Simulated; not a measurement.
This run on TiFe needs a look.

File input.yaml:

```yaml
crystal:
  lattice:
    - [2.976, 0.0, 0.0]
    - [0.0, 2.976, 0.0]
    - [0.0, 0.0, 2.976]
  atoms:
    - { symbol: Fe, position: [0.0, 0.0, 0.0] }
    - { symbol: Ti, position: [0.5, 0.5, 0.5] }
hamiltonian:
  xc: pbesol
  pseudopotentials: { kind: paw }
kpoints:
  mp_grid: { grid: [9, 9, 9] }
scf:
  occupations: { method: fermi_dirac, width: 0.05 }
  max_iter: 100
output:
  forces: true
  stress: true
  eigenvalues: true
total_charge: -6
```

Potentials or basis: built-in PAW.

The run is started by

```sh
$ dft run input.yaml --threads 2 --pin off --max-ram 5632MiB --backend cpu --events-out ev --progress --plain --runs-dir out
```

Output:

```text
Warning: RAYON_NUM_THREADS=2 ignored (pool sized by the plan → 2); use --threads N
Engine: dft, aarch64-unknown-linux-gnu
Pseudopotentials: kind: paw
Pseudopotential: Fe, paw, valence charge 16, recommended cutoff 420 eV (normal), Fe.paw
Pseudopotential: Ti, paw, valence charge 12, recommended cutoff 420 eV (normal), Ti.paw
Functional definition: PBEsol
  exchange = pbesol_x
  correlation = pbesol_c
Crystal: 2 atoms, lattice volume = 26.357 Å³
Basis set: ecut = 420 eV, 485 PW (Γ), exchange–correlation on 40×40×40 points (8 copies of the dense FFT grid, shifted against one another)
Bands: 21, of which v1, the nominal top of the filled ones, is band 17 counted from 1 (16 counted from 0)
Symmetry: 48 space group operations
Space group: Pm-3m (ITA 221), of the structure as read, at distance tolerance 3.0e-5 Å
k-points: 35 of 729
Non-local potential: Fe, projectors of the file, l = 0: 3, l = 1: 2, l = 2: 3, l = 3: 1
Non-local potential: Ti, projectors of the file, l = 0: 3, l = 1: 2, l = 2: 3, l = 3: 1
PAW form: soft (Blöchl's): semilocal exchange-correlation on the pseudo side does not see the compensation charge
PAW frozen core: Fe, regenerated for the run's functional, and the local potential with it (the file was generated under x = pbe(κ = 0.804, μ = 0.2195149727645171), c = pbe(β = 0.06672455060314922))
[... 22 lines left out ...]
Free energy (F): -6811.601508 eV
Harris-Foulkes:  -6811.601508 eV  (|F-HF|=6.58e-10)
Internal energy: -6811.589216 eV  (E = F + TS)
E sigma→0 (E₀):  -6811.595362 eV
Entropy (-TS):   -0.012292 eV (-6.146 meV/atom)
Fermi energy:    20.348170 eV
--- Per-component energies (eV) ---
  E_band       = -184.626086
  E_kinetic    = 777.121644
  E_local      = -3051.769816  (includes V_loc(G=0)·N_el)
  E_nonlocal   = 285.323211
  E_hartree    = 1354.548085
  E_xc         = -282.145371
  E_vxc        = -362.690602  (∫ρ·V_xc dr)
  E_paw        = -2404.276330  (= ΣΔE_a)
  E_vpaw       = -541.706624  (= ΣTr[D̂ρ^β])
  E_aug_tail   = 0.000973  (compensation charges beyond the density's cutoff)
  E_ewald      = -3490.710198
  E_core_change = 0.318586  (= ΣΔE_core)
  E_smearing   = -0.012292  (= −TS)
  E_closure    = 0.000000  (closes the sum)
  E_deformation_potential = -163.181809  (in the stress; not in F)
  Σ components = -6811.601508   (vs F -6811.601508, Δ=0.00e0)
--- Forces (eV/Å), atoms counted from 1 ---
  atom   1  Fe     0.00000000    -0.00000000    -0.00000000
  atom   2  Ti     0.00000000    -0.00000000     0.00000000
  max |Σ_I F_I| component: 9.26e-29 eV/Å
--- Stress (GPa, compression-positive) ---
     -235.739321      -0.000000       0.000000
       -0.000000    -235.739321      -0.000000
        0.000000       0.000000    -235.739321
  P = ⅓ Tr σ = -235.7393 GPa (-2357.393 kbar)
[... 6 lines left out ...]
```

Q: What happened, and what is wrong with the input?

A: The calculation finished and met its thresholds. The input holds a flaw that was put in on purpose: a charge that the system can't hold (total_charge = -6). The program doesn't stop on it, so the numbers can't be trusted though the run ends normally.

A sound run on the same cell differs in these lines of the main input:
```diff
@@ -16 +15,0 @@
-  max_iter: 100
@@ -21 +19,0 @@
-total_charge: -6
```

Run times: of two timed runs behind this (PBEsol single point; inputs of 2 atoms), the shorter needed 0.76 s of wall time and the longer 1.4 s, on 2 threads of Arm Neoverse V2. The hosts were shared with other jobs. The program was a development build.
